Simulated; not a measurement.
# Cr2O3 (R-3c): which magnetic order lies lowest, part 3 of 3

Aim: at the geometry relaxed with parallel moments, start Cr2O3 (R-3c) in several magnetic orders and compare their energies.

DFT r²SCAN, scalar-relativistic, plane waves, PAW. The steps go on from the part before.

### 5 No spin polarisation

The input, input.yaml:

```yaml
crystal:
  lattice:
    - [2.4980048326, 1.4422237626, 4.5069451113]
    - [-2.4980048326, 1.4422237626, 4.5069451113]
    - [0.0, -2.8844475251, 4.5069451113]
  atoms:
    - { symbol: Cr, position: [0.3497256902, 0.3497256902, 0.3497256902] }
    - { symbol: Cr, position: [0.1502743098, 0.1502743098, 0.1502743098] }
    - { symbol: Cr, position: [0.6502743098, 0.6502743098, 0.6502743098] }
    - { symbol: Cr, position: [0.8497256902, 0.8497256902, 0.8497256902] }
    - { symbol: O, position: [0.551705346, 0.948294654, 0.25] }
    - { symbol: O, position: [0.25, 0.551705346, 0.948294654] }
    - { symbol: O, position: [0.948294654, 0.25, 0.551705346] }
    - { symbol: O, position: [0.448294654, 0.051705346, 0.75] }
    - { symbol: O, position: [0.75, 0.448294654, 0.051705346] }
    - { symbol: O, position: [0.051705346, 0.75, 0.448294654] }
basis:
  ecutwfc: 500
  ecutrho_ratio: 4
kpoints:
  mp_grid: { grid: [6, 6, 6] }
hamiltonian:
  xc: r2scan
scf:
  occupations: { method: gaussian, width: 0.05 }
output:
  forces: true
  stress: true
  eigenvalues: true
```

Run with:

```sh
$ dft run input.yaml --threads 8 --pin off --max-ram 22528MiB --backend cpu --events-out ev --progress --plain --runs-dir out
```

Log, cut to the lines that bear on the results:

```text
Warning: RAYON_NUM_THREADS=8 ignored (pool sized by the plan → 8); use --threads N
[...]
Pseudopotentials: kind: paw
Pseudopotential: Cr, paw, valence charge 14, recommended cutoff 500 eV (meta_gga), Cr.paw
Pseudopotential: O, paw, valence charge 6, recommended cutoff 500 eV (meta_gga), O.paw
Functional definition: r2SCAN
[...]
Crystal: 10 atoms, lattice volume = 97.423 Å³
[...]
  atom   5  O      1.27532184     0.00000000     0.00000000
  atom   6  O     -0.63766092     1.10446111    -0.00000000
  atom   7  O     -0.63766092    -1.10446111     0.00000000
  atom   8  O     -1.27532184     0.00000000     0.00000000
[...]
--- Stress (GPa, compression-positive) ---
      -21.815053       0.000000       0.000000
        0.000000     -21.815053       0.000000
        0.000000       0.000000      -8.840899
  P = ⅓ Tr σ = -17.4903 GPa (-174.903 kbar)
--- Band table (eV; the first three rows and the last of 32) ---
[...]
```

It took 4.4 s on 8 threads of Arm Neoverse V1, shared host; peak memory 0.93 GiB.

Result: volume 9.742 Å³/atom, pressure -17.49 GPa, a metal on this mesh.

### 6 Comparison

Orders of one name are numbered as they were run above.

```csv
order,above the lowest (meV/atom),largest moment (μB),pressure (GPa),gap on the mesh (eV),order kept
ferromagnetic,22.8,2.46,0.0,2.06,yes
"antiferromagnetic, in the cell as typed (1)",0.0,2.37,-2.3,2.60,yes
"antiferromagnetic, in the cell as typed (2)",13.4,2.37,-1.9,2.31,yes
"antiferromagnetic, in the cell as typed (3)",25.3,2.34,-1.5,2.37,yes
no spin polarisation,840.4,0.00,-17.5,0.00,yes
```

The first row is the run of the earlier session that started with parallel moments (-1695.0821 eV/atom).

The work goes on in this order: antiferromagnetic, in the cell as typed (1), the lowest.

### 7 Relaxing the chosen order

Changes to input.yaml since step 5:

```diff
@@ -6,6 +6,6 @@
   atoms:
-    - { symbol: Cr, position: [0.3497256902, 0.3497256902, 0.3497256902] }
-    - { symbol: Cr, position: [0.1502743098, 0.1502743098, 0.1502743098] }
-    - { symbol: Cr, position: [0.6502743098, 0.6502743098, 0.6502743098] }
-    - { symbol: Cr, position: [0.8497256902, 0.8497256902, 0.8497256902] }
+    - { symbol: Cr, position: [0.3497256902, 0.3497256902, 0.3497256902], spin: 2.61 }
+    - { symbol: Cr, position: [0.1502743098, 0.1502743098, 0.1502743098], spin: -2.61 }
+    - { symbol: Cr, position: [0.6502743098, 0.6502743098, 0.6502743098], spin: -2.61 }
+    - { symbol: Cr, position: [0.8497256902, 0.8497256902, 0.8497256902], spin: 2.61 }
     - { symbol: O, position: [0.551705346, 0.948294654, 0.25] }
@@ -29 +29,14 @@
   eigenvalues: true
+  populations: true
+magnetization:
+  spin_polarized: true
+relax:
+  f_tol: 0.01
+  max_steps: 30
+  cell: { stress_tol: 0.05 }
+checkpoint:
+  read: start.run
+  write: ck
+  compress: false
+  write_wavefunctions: false
+  write_every: 100000
```

The run starts from a saved state of the same cell, the folder start.run.

Run with:

```sh
$ dft run input.yaml --threads 8 --pin off --max-ram 22528MiB --backend cpu --events-out ev --progress --plain --runs-dir out
```

Log:

```text
Warning: checkpoint.read: spin seed differs: saved 827bd223a8b6…, current d4c3a8807a17…; the loaded state replaces the seed-built initial guess (but the starting_ns of a DFT+U solve that opens without the state's occupation matrices), so the run may converge into the producing seed's basin, or, where the symmetry group that follows from this deck's starting moments and starting_ns does not hold the saved magnetisation, lose that magnetisation at its first build. Where atoms have moved since the state was saved, this difference can also decide whether moments are moved with them. A self-consistent run of this deck without the state starts from its starting moments and, under a DFT+U term, its starting_ns
Warning: RAYON_NUM_THREADS=8 ignored (pool sized by the plan → 8); use --threads N
[... 10 set-up lines as earlier in the session ...]
Crystal: 10 atoms, lattice volume = 97.423 Å³
Basis set: ecut = 500 eV, 2471 PW (Γ), exchange–correlation on 160×160×160 points (64 copies of the dense FFT grid, shifted against one another)
Bands: 62, of which v1, the nominal top of the filled ones, is band 46 counted from 1 (45 counted from 0)
[... 2 set-up lines as earlier in the session ...]
Magnetic group: BNS 167.105 (UNI 1335), of the structure as read, at distance tolerance 4.6e-5 Å
k-points: 32 of 216 (time reversal used)
[... 7 set-up lines as earlier in the session ...]
Initial density: read from a saved state, or passed on in memory by an earlier SCF of this step, an earlier step, the calling program or the single point that the run made first
Stability of the state it starts from, as read at its close in the collinear treatment: not read, because the mixer in use, unlike msr1, does not test its closes by its own steps (another_mixer); its run was given moments
Starting moments: Σ|m| = 10.44 μB on 4 of 10 sites; this step starts from the density that it was given
[... 2 set-up lines as earlier in the session ...]
iter 1 solved again at ethr=3.06e-8 eV; its pass at ethr=3.10e-3 eV (dr2=2.82e-5 eV) is discarded
SCF iter   1: F=—  HF=-16951.049183 eV  |F-HF|=—  |Δ(HF+E_count)|=         —  Δρ=1.19e-6 (↑1.19e-6 ↓1.19e-6)  dr2=2.95e-9  dr2_τ=1.25e-10  dr2_m=1.63e-10  M=0.000 μB ∫|m|=11.890 μB  β_m=0.30  ethr=3.06e-8  ⟨swp⟩=4.0  Hψ=24850  notcnv=0
eigensolver tolerance schedule: the retry pair's looser diagonalisation over-reported the residual by 9565.99 of it (diagonalisation noise at 0.10 of the residual, at the tolerance the schedule requests for it); recorded, not acted on — ethr = c·dr2/N_el stays at c = 1.0e-1
preconditioner: auto → Resta (q_TF=auto, 2.702 Å⁻¹)  ε∞=7.7  [insulator: Δε(μ)=2.599 eV  Ē_g=11.298 eV  σ=0.050 eV  W_gap=1.00  n_scr=26 (ndim 8)  ℏωp=29.1 eV  f_vac=0.024  D(μ)=0.00/eV (n_scr^D=0)  ε∞_Penn≈7.7]
spin=Collinear: Resta preconditioning applied to the charge; magnetization (m = ρ↑ − ρ↓) channel mixes plain (no charge-response kernel on spin).
SCF iter   2: F=-16951.049183 eV  HF=-16951.049183 eV  |F-HF|=1.20e-9  |Δ(HF+E_count)|=   9.44e-8  Δρ=9.70e-7 (↑9.68e-7 ↓9.70e-7)  dr2=2.08e-9  dr2_τ=5.93e-11  dr2_m=8.43e-11  M=0.000 μB ∫|m|=11.891 μB  ethr=3.20e-12  ⟨swp⟩=7.5  Hψ=11717  notcnv=0
SCF 1 converged in 2 iterations: F = -16951.049183 eV  dr2 = 2.08e-9
relax step   1: F+E_penalty+E_count = -16951.04918252 eV  Δ(F+E_penalty+E_count) = +0.000e0 eV  max|allowed force component| = 4.057e-1 eV/Å  Δτ_max = 0.0000 Å  P = -2.317 GPa  Ω = 97.423 Å³  (2 SCF iters, dr2 threshold 1.00e-7 eV, accepted)
[... 15 lines left out ...]
relax step   2: F+E_penalty+E_count = -16951.09924030 eV  Δ(F+E_penalty+E_count) = -5.006e-2 eV  max|allowed force component| = 1.513e-1 eV/Å  Δτ_max = 0.0240 Å  P = -1.473 GPa  Ω = 96.938 Å³  energy of the carried Pulay correction = +4.791e-4 eV  (7 SCF iters, dr2 threshold 1.00e-6 eV, accepted)
[... 13 lines left out ...]
relax step   3: F+E_penalty+E_count = -16951.11014297 eV  Δ(F+E_penalty+E_count) = -1.090e-2 eV  max|allowed force component| = 1.560e-2 eV/Å  Δτ_max = 0.0149 Å  P = +0.116 GPa  Ω = 96.223 Å³  energy of the carried Pulay correction = +1.191e-3 eV  (7 SCF iters, dr2 threshold 1.00e-6 eV, accepted)
[... 11 lines left out ...]
relax step   4: F+E_penalty+E_count = -16951.11026306 eV  Δ(F+E_penalty+E_count) = -1.201e-4 eV  max|allowed force component| = 4.199e-3 eV/Å  Δτ_max = 0.0009 Å  P = -0.005 GPa  Ω = 96.258 Å³  energy of the carried Pulay correction = +1.157e-3 eV  (5 SCF iters, dr2 threshold 1.35e-7 eV, accepted)
[... 8 lines left out ...]
relax step   5: F+E_penalty+E_count = -16951.11027358 eV  Δ(F+E_penalty+E_count) = -1.052e-5 eV  max|allowed force component| = 1.418e-3 eV/Å  Δτ_max = 0.0002 Å  P = +0.002 GPa  Ω = 96.258 Å³  energy of the carried Pulay correction = +1.157e-3 eV  (5 SCF iters, dr2 threshold 8.77e-9 eV, accepted)
[... 11 lines left out ...]
relax step   6: F+E_penalty+E_count = -16951.10907937 eV  Δ(F+E_penalty+E_count) = +1.194e-3 eV  max|allowed force component| = 1.352e-3 eV/Å  Δτ_max = 0.0000 Å  P = +0.007 GPa  Ω = 96.258 Å³  stress off target by 9.29e-3 GPa  SCF on the basis re-selected at this cell (its energy is not comparable with the rows above)  (7 SCF iters)
basis re-selected at this cell: Δ(F+E_penalty+E_count) = +1.194e-3 eV, ΔP = +0.006 GPa vs the last step (what re-selecting the basis moved, of the pressure what is left beyond the Pulay correction that the steps carried, after the strain that the cell walked since its last selection, with what the two solves' SCF thresholds leave and, on support functions, any second-order correction that the steps lacked; it is no measure of the basis error at this ecutwfc). This SCF's stress stands 9.29e-3 GPa from its target on what of the cell is left free (relax.cell.stress_tol is 5.00e-2 GPa) and its largest allowed force component is 1.35e-3 eV/Å (relax.f_tol is 1.00e-2 eV/Å): within both
SCF converged after 7 iterations
Stability not checked: this state was not tested for a lower state beside it, because the mixer in use, unlike msr1, does not test its closes by its own steps (another_mixer; see scf.mixing.algorithm and scf.lower_state_search)
Magnetization: 0.0000 μB (46.0000 up, 46.0000 down)
Absolute magnetization: 11.8102 μB (∫|ρ↑−ρ↓|, with the PAW one-centre terms)
Spin contamination: 5.7762 ħ² per cell (⟨S²⟩ above its minimum at these occupations)
Per-site moments (μB) at R_I (Å): [(2.349626357128329, 0.8093338444025013), (-2.3496263563445736, 0.8093338446159021), (-2.3496263563445736, 0.8093338446159021), (2.349626357128332, 0.809333844402502), (-8.92767272341999e-10, 0.8093338444025024), (-8.927670678570885e-10, 0.8093338444025021), (-8.927668484716509e-10, 0.809333844402502), (-8.927668402964727e-10, 0.8093338444025016), (-8.927670146168591e-10, 0.8093338444025013), (-8.927668449717306e-10, 0.8093338444025016)]
Free energy (F): -16951.109079 eV
Harris-Foulkes:  -16951.109079 eV  (|F-HF|=3.64e-11)
Internal energy: -16951.109079 eV  (E = F + TS)
E sigma→0 (E₀):  -16951.109079 eV
Fermi energy:    12.974272 eV
--- Per-component energies (eV) ---
  E_band       = -960.243300
  E_kinetic    = 2422.994424
  E_local      = -7877.844297  (includes V_loc(G=0)·N_el)
  E_nonlocal   = 610.084745
  E_hartree    = 3216.642808
  E_xc         = -988.192178
  E_vxc        = -1427.618205  (∫ρ·V_xc dr)
  E_paw        = -5775.796792  (= ΣΔE_a)
  E_vpaw       = -1210.384783  (= ΣTr[D̂ρ^β])
  E_aug_tail   = 0.006626  (compensation charges beyond the density's cutoff)
  E_vtau       = 89.232780  (kinetic-family band-sum trace: ∫τ·v_τ [+ j·A + Jᵃ·Aᵃ] dr)
  E_ewald      = -8557.723460
  E_core_change = -1.280955  (= ΣΔE_core)
  E_smearing   = -0.000000  (= −TS)
  E_closure    = -0.000000  (closes the sum)
  Σ components = -16951.109079   (vs F -16951.109079, Δ=0.00e0)
--- Forces (eV/Å), atoms counted from 1 ---
  atom   1  Cr    -0.00000000    -0.00000000    -0.00135205
  atom   2  Cr     0.00000000     0.00000000     0.00135209
  atom   3  Cr    -0.00000000     0.00000000     0.00135209
  atom   4  Cr    -0.00000000    -0.00000000    -0.00135205
  atom   5  O     -0.00008495    -0.00000002    -0.00000001
  atom   6  O      0.00004249    -0.00007356    -0.00000001
  atom   7  O      0.00004246     0.00007358    -0.00000001
  atom   8  O      0.00008495    -0.00000002    -0.00000001
  atom   9  O     -0.00004246     0.00007358    -0.00000001
  atom  10  O     -0.00004249    -0.00007356    -0.00000001
  max |Σ_I F_I| component: 1.24e-8 eV/Å
--- Stress (GPa, compression-positive) ---
        0.009295      -0.000000      -0.000000
       -0.000000       0.009295      -0.000000
       -0.000000      -0.000000       0.002660
  P = ⅓ Tr σ = 0.0071 GPa (0.071 kbar)
--- Band table (eV; the first three rows and the last of 64) ---
  k-point 0 ↑: bands = ["-63.6387", "-63.6367", "-60.0846", "-60.0824", "-33.8629", "-33.8629", "-33.8463", "-33.8463", "-33.8438", "-33.8213", "-30.2642", "-30.2624", "-30.2624", "-30.2385", "-30.2385", "-30.2362", "-8.9124", "-7.4075", "-7.4075", "-7.2564", "-7.1795", "-7.1795", "4.7176", "5.5781", "5.5781", "5.8296", "5.9366", "5.9366", "6.8327", "6.8327", "6.8396", "7.1511", "7.1511", "7.6843", "8.4935", "8.7809", "8.7809", "9.5199", "9.6247", "9.6247", "10.7127", "10.7127", "10.8939", "11.4724", "11.4724", "11.5657", "14.4442", "14.4442", "14.9808", "14.9808", "15.2856", "15.2856", "15.3536", "15.9014", "15.9014", "15.9784", "16.8094", "16.8094", "17.5978", "17.5978", "18.1533", "21.7766"]
[... 3 lines left out ...]
--- Relaxed structure (5 steps of the walk, 5 accepted, 1 SCFs on fresh bases) ---
  F+E_penalty+E_count = -16951.10907937 eV   max|allowed force component| = 1.352e-3 eV/Å   (the final SCF, on the basis selected at the relaxed cell)
  cell:  # Å, volume = 96.2577 Å³
    - [2.472017454482508, 1.427219942803745, 4.547176824190062]
    - [-2.472017454482508, 1.427219942803745, 4.547176824190062]
    - [-3.162882851990804e-34, -2.854439885557044, 4.547176824205897]
  atoms:
    - { symbol: Cr, position: [0.3468807461969347, 0.3468807461969347, 0.3468807461969348] }
    - { symbol: Cr, position: [0.15311925364984236, 0.15311925364984236, 0.15311925364984236] }
    - { symbol: Cr, position: [0.6531192536498425, 0.6531192536498425, 0.6531192536498425] }
    - { symbol: Cr, position: [0.8468807461969344, 0.8468807461969344, 0.8468807461969345] }
    - { symbol: O, position: [0.5574459386612399, 0.9425540617953114, 0.24999999969667175] }
    - { symbol: O, position: [0.24999999969667158, 0.55744593866124, 0.9425540617953114] }
    - { symbol: O, position: [0.9425540617953115, 0.24999999969667142, 0.55744593866124] }
    - { symbol: O, position: [0.44255406179531154, 0.05744593866123998, 0.7499999996966715] }
    - { symbol: O, position: [0.7499999996966715, 0.4425540617953114, 0.05744593866124009] }
    - { symbol: O, position: [0.05744593866123998, 0.7499999996966715, 0.44255406179531154] }
--- Löwdin populations: 10 sites ---
  site symbol       q [e]    m [muB]
     0     Cr     12.7024     2.7419
     1     Cr     12.7024    -2.7419
     2     Cr     12.7024    -2.7419
     3     Cr     12.7024     2.7419
     4      O      6.7864    -0.0000
     5      O      6.7864    -0.0000
     6      O      6.7864    -0.0000
     7      O      6.7864    -0.0000
     8      O      6.7864    -0.0000
     9      O      6.7864    -0.0000
  spilling = 0.005128 (of n_electrons = 92.000000)
```

Run time: 73 s. Hardware: 8 threads of Arm Neoverse V1, shared host; peak memory 1.1 GiB.

Relaxation path:

```csv
step,energy from step 1 (meV/atom),largest force component (eV/Å),pressure (GPa),volume (Å³/atom)
1,0.0,0.406,-2.32,9.742
2,-5.0,0.151,-1.47,9.694
3,-6.1,0.016,0.12,9.622
4,-6.1,0.004,0.00,9.626
5,-6.1,0.001,0.00,9.626
6,-6.0,0.001,0.01,9.626
```

Step 1 is the start. Step 6 repeats the geometry before it on a plane-wave basis chosen anew for the final cell, which shifts the energy by +0.1 meV/atom. The run keeps the 6 symmetry operations that it found, so it can't reach a distortion that breaks them.

Read off: volume 9.626 Å³/atom, pressure 0.01 GPa, mesh gap 2.59 eV, moments in the atoms' spheres Cr 2.35, -2.35 μB.

### 8 What came out

The summary covers parts 1 to 3.

| quantity | value |
| --- | --- |
| orders tried | 5 |
| lowest | antiferromagnetic, in the cell as typed (1) |
| largest moment there | 2.37 μB |
| next above it | antiferromagnetic, in the cell as typed (2), 13.4 meV/atom |
| volume in the chosen order | 9.63 Å³/atom at 0.01 GPa |

What this shows: Of the orders that kept their pattern, the lowest is: antiferromagnetic, in the cell as typed (1). The next lies 13.4 meV/atom higher. Under stress at this geometry, and so lower once relaxed: antiferromagnetic, in the cell as typed (1) (-2.3 GPa); antiferromagnetic, in the cell as typed (2) (-1.9 GPa); antiferromagnetic, in the cell as typed (3) (-1.5 GPa). Only these orders were tried, at zero temperature; the one found in experiment may not be among them.
